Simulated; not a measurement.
**Nb4C3: a trial structure relaxed**

Aim: relax Nb4C3 from this start, structure listed in a database for this formula (R-3m, No. 166), and see where it ends.

Method: DFT PBE, scalar-relativistic, plane waves, PAW.

### 1 The starting structure

Symmetry: R-3m, No. 166, trigonal system. The conventional cell has a = 3.162 Å, b = 3.162 Å, c = 30.813 Å, α = 90.00°, β = 90.00°, γ = 120.00°. Nb (site symmetry 3m) has 6 C at 2.24 to 2.27 Å as nearest neighbours. Around Nb (site symmetry 3m) lie 3 C at 2.18 Å. C (site symmetry 3m) is surrounded by 6 Nb at 2.18 to 2.24 Å. Around C (site symmetry -3m) lie 6 Nb at 2.27 Å.

Coordinates:

```cif
data_structure
_symmetry_space_group_name_H-M 'R-3m:H'
_symmetry_Int_Tables_number 166
_cell_length_a 3.1618
_cell_length_b 3.1618
_cell_length_c 30.8131
_cell_angle_alpha 90.000
_cell_angle_beta 90.000
_cell_angle_gamma 120.000
_cell_volume 266.78
loop_
_atom_site_label
_atom_site_type_symbol
_atom_site_symmetry_multiplicity
_atom_site_Wyckoff_symbol
_atom_site_fract_x
_atom_site_fract_y
_atom_site_fract_z
_atom_site_occupancy
Nb1 Nb 6 c 0.33333 0.66667 0.04385 1
Nb2 Nb 6 c 0.00000 0.00000 0.12458 1
C1 C 6 c 0.00000 0.00000 0.24730 1
C2 C 3 a 0.00000 0.00000 0.00000 1
```

### 2 Quick check of gap, pressure and forces

File input.yaml:

```yaml
crystal:
  lattice:
    - [1.5809190559, 0.9127440425, 10.271038855]
    - [-1.5809190559, 0.9127440425, 10.271038855]
    - [0.0, -1.8254880849, 10.271038855]
  atoms:
    - { symbol: Nb, position: [0.37717955, 0.37717955, 0.37717955] }
    - { symbol: Nb, position: [0.62282045, 0.62282045, 0.62282045] }
    - { symbol: Nb, position: [0.12457657, 0.12457657, 0.12457657] }
    - { symbol: Nb, position: [0.87542343, 0.87542343, 0.87542343] }
    - { symbol: C, position: [0.24729839, 0.24729839, 0.24729839] }
    - { symbol: C, position: [0.0, 0.0, 0.0] }
    - { symbol: C, position: [0.75270161, 0.75270161, 0.75270161] }
basis:
  ecutwfc: 420
kpoints:
  mp_grid: { grid: [6, 6, 6] }
hamiltonian:
  xc: pbe
scf:
  occupations: { method: gaussian, width: 0.1 }
  lower_state_search: "off"
output:
  forces: true
  stress: true
  eigenvalues: true
```

Started as:

```console
$ dft run input.yaml --threads 1 --pin off --max-ram 2560MiB --backend cpu --events-out ev --progress --plain --runs-dir out
```

The log of the run (excerpt; [...] marks lines left out):

```text
Warning: RAYON_NUM_THREADS=1 ignored (pool sized by the plan → 1); use --threads N
[...]
Pseudopotentials: kind: paw
Pseudopotential: Nb, paw, valence charge 13, recommended cutoff 420 eV (normal), Nb.paw
Pseudopotential: C, paw, valence charge 4, recommended cutoff 420 eV (normal), C.paw
Functional definition: PBE
[...]
Crystal: 7 atoms, lattice volume = 88.925 Å³
Basis set: ecut = 420 eV, 1709 PW (Γ), FFT grids on a1−a3, a2−a3, a3, exchange–correlation on 48×48×144 points (8 copies of the dense FFT grid, shifted against one another)
Bands: 39, of which v1, the nominal top of the filled ones, is band 32 counted from 1 (31 counted from 0)
Symmetry: 12 space group operations
Space group: R-3m (ITA 166), of the structure as read, at distance tolerance 4.5e-5 Å
k-points: 32 of 216
[...]
SCF iter   1: F=—  HF=-18965.786770 eV  |F-HF|=—  |Δ(HF+E_count)|=         —  Δρ=6.14e-3  dr2=1.38e-1  ethr=1.77e-3  ⟨swp⟩=4.3  Hψ=4797  notcnv=0
[...]
SCF iter   6: F=-18965.778205 eV  HF=-18965.778205 eV  |F-HF|=3.19e-8  |Δ(HF+E_count)|=   2.28e-7  Δρ=7.96e-6  dr2=7.47e-8  ethr=1.56e-10  ⟨swp⟩=8.9  Hψ=5493  notcnv=0
[...]
SCF converged after 6 iterations
Free energy (F): -18965.778205 eV
[...]
E sigma→0 (E₀):  -18965.773340 eV
Entropy (-TS):   -0.009729 eV (-1.390 meV/atom)
Fermi energy:    17.395443 eV
[...]
--- Forces (eV/Å), atoms counted from 1 ---
  atom   1  Nb     0.00000000    -0.00000000    -0.09981346
  atom   2  Nb     0.00000000     0.00000000     0.09981346
  atom   3  Nb     0.00000000    -0.00000000    -0.22018793
  atom   4  Nb     0.00000000     0.00000000     0.22018793
  atom   5  C      0.00000000    -0.00000000    -0.05170231
  atom   6  C     -0.00000000    -0.00000000     0.00000000
  atom   7  C     -0.00000000     0.00000000     0.05170231
[...]
--- Stress (GPa, compression-positive) ---
       -3.401048       0.000000       0.000000
        0.000000      -3.401048      -0.000000
        0.000000      -0.000000      -3.633246
  P = ⅓ Tr σ = -3.4784 GPa (-34.784 kbar)
--- Band table (eV; the first three rows and the last of 32) ---
[...]
```

Run time: 4.8 s. Hardware: 1 thread of Intel Xeon Platinum 8259CL at 2.50GHz (Skylake/Cascade Lake), shared host; peak memory 0.45 GiB.

Read-out: pressure -3.5 GPa, largest force 0.22 eV/Å, gap on this mesh none (metal). By this gap the next run takes a mesh of 12×12×12.

### 3 Full relaxation

Changes to input.yaml since step 2:

```diff
@@ -16,3 +16,3 @@
 kpoints:
-  mp_grid: { grid: [6, 6, 6] }
+  mp_grid: { grid: [12, 12, 12] }
 hamiltonian:
@@ -21,3 +21,2 @@
   occupations: { method: gaussian, width: 0.1 }
-  lower_state_search: "off"
 output:
@@ -26 +25,6 @@
   eigenvalues: true
+relax:
+  adjacent_minimum: "off"
+  f_tol: 0.01
+  max_steps: 80
+  cell: { stress_tol: 0.05 }
```

Started as:

```console
$ dft run input.yaml --threads 1 --pin off --max-ram 2560MiB --backend cpu --events-out ev --progress --plain --runs-dir out
```

The log of the run:

```text
Warning: RAYON_NUM_THREADS=1 ignored (pool sized by the plan → 1); use --threads N
basis.fft_grid_basis auto: the FFT boxes are laid along the combinations [[1, 0, -1], [0, 1, -1], [0, 0, 1]] of the cell's own vectors, 3.162, 3.162 and 10.432 Å long. The dense box has 24×24×72 points. Along the cell's own vectors, as sized, it would have 72×72×72, 9.00 times as many. Of the 12 symmetry operations that the crystal satisfies within crystal.symmetry.tolerance (time reversal apart; of a slab, those that keep its plane) the dense box along the cell's own vectors carries 12, and the one as laid loses 8 of those. basis.fft_grid_basis: typed keeps the cell's own vectors: state it where this run's energies or levels are differenced outside the engine with another run's, or held beside a run that keeps those vectors.
Engine: dft, x86_64-unknown-linux-gnu
[... 4 set-up lines as earlier in the session ...]
  parameter kappa = 0.804
  parameter beta = 0.06672455060314922
  exchange = pbe_x(kappa = kappa, mu = beta*pi^2/3)
  correlation = pbe_c(beta = beta)
Crystal: 7 atoms, lattice volume = 88.925 Å³
Basis set: ecut = 420 eV, 1709 PW (Γ), FFT grids on a1−a3, a2−a3, a3, exchange–correlation on 48×48×144 points (8 copies of the dense FFT grid, shifted against one another)
Bands: 39, of which v1, the nominal top of the filled ones, is band 32 counted from 1 (31 counted from 0)
[... 2 set-up lines as earlier in the session ...]
k-points: 189 of 1728
Non-local potential: Nb, projectors of the file, l = 0: 3, l = 1: 2, l = 2: 2, l = 3: 1
Non-local potential: C, projectors of the file, l = 0: 2, l = 1: 2, l = 2: 1
PAW form: soft (Blöchl's): semilocal exchange-correlation on the pseudo side does not see the compensation charge
PAW one-centre angular grid: Nb, 590 points (default); XC on 64 Gauss nodes
PAW one-centre angular grid: C, 110 points (default); XC on 64 Gauss nodes
Initial density: superposition of atomic densities (neutral atoms: chi_scale 0, normalization atom), corrected by the library's trained network
Initial wavefunctions: pseudopotential atomic-orbital guess
Functional: x = pbe(κ = 0.804, μ = 0.2195149727645171), c = pbe(β = 0.06672455060314922)
SCF iter   1: F=—  HF=-18965.795814 eV  |F-HF|=—  |Δ(HF+E_count)|=         —  Δρ=6.22e-3  dr2=1.40e-1  ethr=1.77e-3  ⟨swp⟩=4.2  Hψ=28357  notcnv=0
preconditioner: auto → Kerker (q_TF=auto, 2.583 Å⁻¹)  [metal: Δε(μ)=0.001 eV  Ē_g=6.670 eV  σ=0.100 eV  W_gap=0.01  n_scr=32 (ndim 8)  ℏωp=22.3 eV  f_vac=0.000  D(μ)=3.42/eV (n_scr^D=32)]
SCF iter   2: F=—  HF=-18965.787386 eV  |F-HF|=—  |Δ(HF+E_count)|=   8.43e-3  Δρ=2.60e-3  dr2=8.37e-3  ethr=2.19e-4  ⟨swp⟩=1.0  Hψ=8883  notcnv=0  defer=1
SCF iter   3: F=—  HF=-18965.786772 eV  |F-HF|=—  |Δ(HF+E_count)|=   6.14e-4  Δρ=1.26e-3  dr2=2.32e-3  ethr=1.31e-5  ⟨swp⟩=1.9  Hψ=7711  notcnv=0  defer=1
SCF iter   4: F=—  HF=-18965.786527 eV  |F-HF|=—  |Δ(HF+E_count)|=   2.45e-4  Δρ=3.34e-4  dr2=2.20e-4  ethr=3.62e-6  ⟨swp⟩=2.0  Hψ=9739  notcnv=0  defer=1
SCF iter   5: F=—  HF=-18965.786486 eV  |F-HF|=—  |Δ(HF+E_count)|=   4.08e-5  Δρ=1.26e-4  dr2=2.67e-5  ethr=3.44e-7  ⟨swp⟩=2.0  Hψ=9825  notcnv=0  defer=1
SCF iter   6: F=—  HF=-18965.786478 eV  |F-HF|=—  |Δ(HF+E_count)|=   7.84e-6  Δρ=4.48e-5  dr2=4.28e-6  ethr=4.18e-8  ⟨swp⟩=2.0  Hψ=9373  notcnv=0  defer=1
SCF iter   7: F=—  HF=-18965.786478 eV  |F-HF|=—  |Δ(HF+E_count)|=   3.05e-7  Δρ=1.24e-5  dr2=2.26e-7  ethr=6.69e-9  ⟨swp⟩=2.0  Hψ=9427  notcnv=0  defer=1
SCF iter   8: F=-18965.786478 eV  HF=-18965.786478 eV  |F-HF|=7.63e-9  |Δ(HF+E_count)|=   2.46e-8  Δρ=3.48e-6  dr2=1.32e-8  ethr=1.56e-10  ⟨swp⟩=8.1  Hψ=26568  notcnv=0
SCF 1 converged in 8 iterations: F = -18965.786478 eV  dr2 = 1.32e-8
relax step   1: F+E_penalty+E_count = -18965.78647816 eV  Δ(F+E_penalty+E_count) = +0.000e0 eV  max|allowed force component| = 2.843e-1 eV/Å  Δτ_max = 0.0000 Å  P = -3.570 GPa  Ω = 88.925 Å³  (8 SCF iters, dr2 threshold 1.00e-7 eV, accepted)
Crystal: 7 atoms, lattice volume = 87.475 Å³
Basis set: ecut = 420 eV, 1697 PW (Γ), FFT grids on a1−a3, a2−a3, a3, exchange–correlation on 48×48×144 points (8 copies of the dense FFT grid, shifted against one another)
Initial density: handed on by an earlier stage of this run
Initial wavefunctions: those handed on with the density
iter 1 solved again at ethr=1.82e-4 eV; its pass at ethr=3.10e-3 eV (dr2=1.17e-1 eV) is discarded
SCF iter   1: F=—  HF=-18965.805131 eV  |F-HF|=—  |Δ(HF+E_count)|=         —  Δρ=6.29e-3  dr2=1.19e-1  ethr=1.82e-4  ⟨swp⟩=1.0  Hψ=36245  notcnv=0
preconditioner: auto → Kerker (q_TF=auto, 2.590 Å⁻¹)  [metal: Δε(μ)=0.007 eV  Ē_g=6.805 eV  σ=0.100 eV  W_gap=0.04  n_scr=32 (ndim 8)  ℏωp=22.5 eV  f_vac=0.000  D(μ)=2.93/eV (n_scr^D=26)]
SCF iter   2: F=—  HF=-18965.794742 eV  |F-HF|=—  |Δ(HF+E_count)|=   1.04e-2  Δρ=2.08e-3  dr2=9.28e-3  ethr=1.82e-4  ⟨swp⟩=1.8  Hψ=8062  notcnv=0
SCF iter   3: F=—  HF=-18965.793769 eV  |F-HF|=—  |Δ(HF+E_count)|=   9.73e-4  Δρ=9.30e-4  dr2=1.17e-3  ethr=1.45e-5  ⟨swp⟩=1.5  Hψ=7550  notcnv=0
SCF iter   4: F=—  HF=-18965.793624 eV  |F-HF|=—  |Δ(HF+E_count)|=   1.45e-4  Δρ=2.70e-4  dr2=1.12e-4  ethr=1.83e-6  ⟨swp⟩=2.0  Hψ=9788  notcnv=0
SCF iter   5: F=—  HF=-18965.793605 eV  |F-HF|=—  |Δ(HF+E_count)|=   1.88e-5  Δρ=8.53e-5  dr2=6.20e-6  ethr=1.76e-7  ⟨swp⟩=2.0  Hψ=10059  notcnv=0
SCF iter   6: F=—  HF=-18965.793605 eV  |F-HF|=—  |Δ(HF+E_count)|=   6.55e-7  Δρ=2.96e-5  dr2=1.28e-6  ethr=1.09e-9  ⟨swp⟩=7.5  Hψ=31806  notcnv=0
SCF iter   7: F=-18965.793604 eV  HF=-18965.793604 eV  |F-HF|=5.45e-8  |Δ(HF+E_count)|=   1.98e-7  Δρ=9.29e-6  dr2=9.21e-8  ethr=1.09e-9  ⟨swp⟩=4.0  Hψ=22233  notcnv=0
SCF 2 converged in 7 iterations: F = -18965.793604 eV  dr2 = 9.21e-8
relax step   2: F+E_penalty+E_count = -18965.79360433 eV  Δ(F+E_penalty+E_count) = -7.126e-3 eV  max|allowed force component| = 2.975e-1 eV/Å  Δτ_max = 0.0285 Å  P = +1.832 GPa  Ω = 87.475 Å³  energy of the carried Pulay correction = +1.675e-3 eV  (7 SCF iters, dr2 threshold 7.00e-7 eV, accepted)
Crystal: 7 atoms, lattice volume = 86.981 Å³
Basis set: ecut = 420 eV, 1689 PW (Γ), FFT grids on a1−a3, a2−a3, a3, exchange–correlation on 48×48×144 points (8 copies of the dense FFT grid, shifted against one another)
iter 1 solved again at ethr=4.10e-4 eV; its pass at ethr=3.10e-3 eV (dr2=2.62e-1 eV) is discarded
SCF iter   1: F=—  HF=-18965.805451 eV  |F-HF|=—  |Δ(HF+E_count)|=         —  Δρ=6.26e-3  dr2=2.67e-1  ethr=4.10e-4  ⟨swp⟩=1.0  Hψ=32114  notcnv=0
preconditioner: auto → Kerker (q_TF=auto, 2.592 Å⁻¹)  [metal: Δε(μ)=0.005 eV  Ē_g=6.752 eV  σ=0.100 eV  W_gap=0.03  n_scr=32 (ndim 8)  ℏωp=22.5 eV  f_vac=0.000  D(μ)=3.39/eV (n_scr^D=32)]
SCF iter   2: F=—  HF=-18965.792773 eV  |F-HF|=—  |Δ(HF+E_count)|=   1.27e-2  Δρ=2.66e-3  dr2=2.10e-2  ethr=4.10e-4  ⟨swp⟩=1.0  Hψ=7378  notcnv=0
SCF iter   3: F=—  HF=-18965.791298 eV  |F-HF|=—  |Δ(HF+E_count)|=   1.47e-3  Δρ=1.25e-3  dr2=3.71e-3  ethr=3.28e-5  ⟨swp⟩=1.1  Hψ=7410  notcnv=0
SCF iter   4: F=—  HF=-18965.790945 eV  |F-HF|=—  |Δ(HF+E_count)|=   3.53e-4  Δρ=3.84e-4  dr2=1.75e-4  ethr=5.80e-6  ⟨swp⟩=2.2  Hψ=9123  notcnv=0
SCF iter   5: F=—  HF=-18965.790916 eV  |F-HF|=—  |Δ(HF+E_count)|=   2.95e-5  Δρ=1.25e-4  dr2=2.13e-5  ethr=2.73e-7  ⟨swp⟩=2.0  Hψ=10383  notcnv=0
SCF iter   6: F=—  HF=-18965.790915 eV  |F-HF|=—  |Δ(HF+E_count)|=   7.08e-7  Δρ=4.58e-5  dr2=3.84e-6  ethr=3.33e-8  ⟨swp⟩=2.0  Hψ=9642  notcnv=0
SCF iter   7: F=-18965.790915 eV  HF=-18965.790915 eV  |F-HF|=1.47e-7  |Δ(HF+E_count)|=   4.18e-7  Δρ=1.27e-5  dr2=2.19e-7  ethr=1.09e-9  ⟨swp⟩=6.1  Hψ=28719  notcnv=0
SCF 3 converged in 7 iterations: F = -18965.790915 eV  dr2 = 2.19e-7
relax step   3: F+E_penalty+E_count = -18965.79091456 eV  Δ(F+E_penalty+E_count) = +2.690e-3 eV  max|allowed force component| = 3.143e-1 eV/Å  Δτ_max = 0.0434 Å  P = +1.807 GPa  Ω = 86.981 Å³  energy of the carried Pulay correction = +2.252e-3 eV  (7 SCF iters, dr2 threshold 7.00e-7 eV, rejected (line search))
[... 15 lines left out ...]
relax step   4: F+E_penalty+E_count = -18965.80278281 eV  Δ(F+E_penalty+E_count) = -9.178e-3 eV  max|allowed force component| = 1.462e-2 eV/Å  Δτ_max = 0.0187 Å  P = -0.049 GPa  Ω = 87.854 Å³  energy of the carried Pulay correction = +1.235e-3 eV  (10 SCF iters, accepted)
[... 10 lines left out ...]
relax step   5: F+E_penalty+E_count = -18965.80280928 eV  Δ(F+E_penalty+E_count) = -2.647e-5 eV  max|allowed force component| = 1.283e-2 eV/Å  Δτ_max = 0.0010 Å  P = -0.070 GPa  Ω = 87.861 Å³  energy of the carried Pulay correction = +1.227e-3 eV  (6 SCF iters, dr2 threshold 6.29e-8 eV, accepted)
[... 9 lines left out ...]
relax step   6: F+E_penalty+E_count = -18965.80286752 eV  Δ(F+E_penalty+E_count) = -5.824e-5 eV  max|allowed force component| = 1.242e-3 eV/Å  Δτ_max = 0.0008 Å  P = -0.003 GPa  Ω = 87.837 Å³  energy of the carried Pulay correction = +1.254e-3 eV  (5 SCF iters, dr2 threshold 3.66e-8 eV, accepted)
Initial wavefunctions: pseudopotential atomic-orbital guess (no wavefunctions were taken with the density)
iter 1 solved again at ethr=1.29e-7 eV; its pass at ethr=3.10e-3 eV (dr2=8.26e-5 eV) is discarded
SCF iter   1: F=—  HF=-18965.801642 eV  |F-HF|=—  |Δ(HF+E_count)|=         —  Δρ=4.39e-5  dr2=3.15e-7  ethr=1.29e-7  ⟨swp⟩=3.0  Hψ=45633  notcnv=0
preconditioner: auto → Kerker (q_TF=auto, 2.588 Å⁻¹)  [metal: Δε(μ)=0.005 eV  Ē_g=6.734 eV  σ=0.100 eV  W_gap=0.03  n_scr=32 (ndim 8)  ℏωp=22.4 eV  f_vac=0.000  D(μ)=3.26/eV (n_scr^D=32)]
SCF iter   2: F=—  HF=-18965.801638 eV  |F-HF|=—  |Δ(HF+E_count)|=   4.41e-6  Δρ=2.31e-5  dr2=6.46e-8  ethr=4.93e-10  ⟨swp⟩=2.1  Hψ=11797  notcnv=0
SCF iter   3: F=—  HF=-18965.801638 eV  |F-HF|=—  |Δ(HF+E_count)|=   1.18e-7  Δρ=4.91e-6  dr2=4.08e-9  ethr=1.01e-10  ⟨swp⟩=2.0  Hψ=9725  notcnv=0
SCF iter   4: F=—  HF=-18965.801638 eV  |F-HF|=—  |Δ(HF+E_count)|=   5.35e-9  Δρ=3.94e-7  dr2=1.87e-10  ethr=6.37e-12  ⟨swp⟩=2.0  Hψ=10383  notcnv=0
SCF iter   5: F=—  HF=-18965.801638 eV  |F-HF|=—  |Δ(HF+E_count)|=  1.09e-11  Δρ=1.45e-7  dr2=1.35e-10  ethr=1.00e-12  ⟨swp⟩=4.6  Hψ=24483  notcnv=0
SCF iter   6: F=-18965.801638 eV  HF=-18965.801638 eV  |F-HF|=7.28e-12  |Δ(HF+E_count)|=  3.64e-12  Δρ=4.81e-8  dr2=3.86e-12  ethr=1.00e-12  ⟨swp⟩=3.0  Hψ=23263  notcnv=0
SCF 7 converged in 6 iterations: F = -18965.801638 eV  dr2 = 3.86e-12
relax step   7: F+E_penalty+E_count = -18965.80163801 eV  Δ(F+E_penalty+E_count) = +1.230e-3 eV  max|allowed force component| = 1.275e-3 eV/Å  Δτ_max = 0.0000 Å  P = -0.017 GPa  Ω = 87.837 Å³  stress off target by 2.10e-2 GPa  SCF on the basis re-selected at this cell (its energy is not comparable with the rows above)  (6 SCF iters)
basis re-selected at this cell: Δ(F+E_penalty+E_count) = +1.230e-3 eV, ΔP = -0.014 GPa vs the last step (what re-selecting the basis moved, of the pressure what is left beyond the Pulay correction that the steps carried, after the strain that the cell walked since its last selection, with what the two solves' SCF thresholds leave and, on support functions, any second-order correction that the steps lacked; it is no measure of the basis error at this ecutwfc). This SCF's stress stands 2.10e-2 GPa from its target on what of the cell is left free (relax.cell.stress_tol is 5.00e-2 GPa) and its largest allowed force component is 1.27e-3 eV/Å (relax.f_tol is 1.00e-2 eV/Å): within both
SCF converged after 6 iterations
Free energy (F): -18965.801638 eV
Harris-Foulkes:  -18965.801638 eV  (|F-HF|=7.28e-12)
Internal energy: -18965.785357 eV  (E = F + TS)
E sigma→0 (E₀):  -18965.793497 eV
Entropy (-TS):   -0.016281 eV (-2.326 meV/atom)
Fermi energy:    17.663913 eV
--- Per-component energies (eV) ---
  E_band       = -214.084651
  E_kinetic    = 1845.818230
  E_local      = -3068.877168  (includes V_loc(G=0)·N_el)
  E_nonlocal   = 550.914856
  E_hartree    = 969.419710
  E_xc         = -850.399505
  E_vxc        = -1036.034581  (∫ρ·V_xc dr)
  E_paw        = -12587.212559  (= ΣΔE_a)
  E_vpaw       = -444.745456  (= ΣTr[D̂ρ^β])
  E_aug_tail   = 0.000041  (compensation charges beyond the density's cutoff)
  E_ewald      = -5825.448963
  E_smearing   = -0.016281  (= −TS)
  E_closure    = -0.000000  (closes the sum)
  Σ components = -18965.801638   (vs F -18965.801638, Δ=0.00e0)
--- Forces (eV/Å), atoms counted from 1 ---
  atom   1  Nb    -0.00000000    -0.00000000    -0.00033638
  atom   2  Nb     0.00000000     0.00000000     0.00033638
  atom   3  Nb     0.00000000    -0.00000000    -0.00044174
  atom   4  Nb    -0.00000000     0.00000000     0.00044174
  atom   5  C      0.00000000    -0.00000000    -0.00127462
  atom   6  C     -0.00000000     0.00000000    -0.00000000
  atom   7  C     -0.00000000     0.00000000     0.00127462
  max |Σ_I F_I| component: 2.17e-19 eV/Å
--- Stress (GPa, compression-positive) ---
       -0.020989       0.000000       0.000000
        0.000000      -0.020989       0.000000
        0.000000       0.000000      -0.008703
  P = ⅓ Tr σ = -0.0169 GPa (-0.169 kbar)
--- Band table (eV; the first three rows and the last of 189) ---
  k-point 0: bands = ["-37.8549", "-37.8151", "-37.1654", "-37.1212", "-14.2789", "-13.9412", "-13.6505", "-13.6505", "-13.6214", "-13.6214", "-13.3678", "-13.0358", "-12.9780", "-12.9780", "-12.9360", "-12.9360", "4.8946", "6.0099", "7.2099", "10.8731", "12.2269", "13.1460", "13.1460", "13.9217", "13.9217", "14.7450", "15.6397", "15.6397", "15.8637", "16.8489", "16.8489", "17.0117", "18.1057", "18.1057", "18.6666", "18.6666", "18.7287", "18.9724", "18.9724"]
  k-point 1: bands = ["-37.8492", "-37.8106", "-37.1601", "-37.1171", "-14.2623", "-13.9418", "-13.6941", "-13.6720", "-13.6636", "-13.6292", "-13.3533", "-13.0544", "-13.0012", "-12.9886", "-12.9778", "-12.9441", "5.0341", "6.0803", "7.1838", "11.0365", "12.1647", "13.2291", "13.2808", "13.6343", "13.9419", "14.7863", "15.0776", "15.5348", "15.8545", "16.6549", "17.0314", "17.1809", "17.9209", "17.9337", "18.0757", "18.6066", "19.1707", "19.2011", "19.6144"]
  k-point 2: bands = ["-37.8336", "-37.7985", "-37.1452", "-37.1062", "-14.2170", "-13.9585", "-13.8137", "-13.7800", "-13.6977", "-13.6519", "-13.3276", "-13.1495", "-13.0861", "-13.0202", "-13.0172", "-12.9666", "5.4205", "6.2521", "7.0910", "11.4480", "12.2090", "13.1243", "13.4180", "13.4377", "13.9731", "14.1721", "14.6644", "15.3137", "15.6617", "16.1824", "17.2206", "17.4226", "17.5420", "17.8752", "18.2347", "18.5760", "19.6195", "19.7171", "19.8834"]
  k-point 188: bands = ["-37.8548", "-37.8152", "-37.1653", "-37.1213", "-14.2590", "-13.9846", "-13.6505", "-13.6505", "-13.6215", "-13.6215", "-13.3137", "-13.0665", "-12.9779", "-12.9779", "-12.9361", "-12.9361", "4.9529", "5.8602", "7.3358", "10.7669", "12.3283", "13.1814", "13.1814", "13.8322", "13.8322", "14.6107", "15.7951", "15.7951", "16.4175", "16.4739", "16.9498", "16.9498", "17.6619", "17.6619", "18.4000", "18.4000", "18.9551", "19.7103", "19.7103"]
--- Relaxed structure (6 steps of the walk, 5 accepted, 1 SCFs on fresh bases) ---
  F+E_penalty+E_count = -18965.80163801 eV   max|allowed force component| = 1.275e-3 eV/Å   (the final SCF, on the basis selected at the relaxed cell)
  cell:  # Å, volume = 87.8375 Å³
    - [1.574418765481954, 0.9089910980848008, 10.229362967295026]
    - [-1.574418765481954, 0.9089910980848008, 10.229362967295026]
    - [2.4988908038676797e-34, -1.8179821961198084, 10.229362967299453]
  atoms:
    - { symbol: Nb, position: [0.3769728563154111, 0.3769728563154111, 0.37697285631541105] }
    - { symbol: Nb, position: [0.6230271436845892, 0.6230271436845892, 0.6230271436845891] }
    - { symbol: Nb, position: [0.12426796192138512, 0.12426796192138512, 0.1242679619213851] }
    - { symbol: Nb, position: [0.8757320380786153, 0.8757320380786153, 0.8757320380786151] }
    - { symbol: C, position: [0.24741841912236795, 0.24741841912236795, 0.24741841912236792] }
    - { symbol: C, position: [3.2673071484102045e-20, 3.2673071484102093e-20, 3.2673071483021424e-20] }
    - { symbol: C, position: [0.7525815808776323, 0.7525815808776323, 0.7525815808776322] }
```

Run time: 4 min. Hardware: 1 thread of Intel Xeon Platinum 8259CL at 2.50GHz (Skylake/Cascade Lake), shared host; peak memory 0.78 GiB.

Relaxation path:

```
step  E - E(step 1) (eV/cell)  largest force component (eV/Å)  pressure (GPa)  volume (Å³)
   1                   0.0000                          0.2843           -3.57        88.93
   2                  -0.0071                          0.2975            1.83        87.47
   3                  -0.0044                          0.3143            1.81        86.98
   4                  -0.0163                          0.0146           -0.05        87.85
   5                  -0.0163                          0.0128           -0.07        87.86
   6                  -0.0164                          0.0012            0.00        87.84
   7                  -0.0152                          0.0013           -0.02        87.84
```

Step 1 is the start. Step 7 repeats the geometry before it on a plane-wave basis chosen anew for that cell, so its energy need not be comparable with the rows above. Step 3 was tried and not accepted.

Lengths and angles in the start's conventional setting:

|  | before | after | change |
| --- | --- | --- | --- |
| a (Å) | 3.162 | 3.149 | -0.4 % |
| b (Å) | 3.162 | 3.149 | -0.4 % |
| c (Å) | 30.813 | 30.688 | -0.4 % |
| volume (Å³/atom) | 12.70 | 12.55 | -1.2 % |
| shortest distance (Å) | 2.178 | 2.166 | -0.6 % |
| space group (0.01 Å) | R-3m | R-3m | same |

The run keeps the 12 symmetry operations of the start, so it could not have lowered the symmetry.

[end of part 1 of 2]
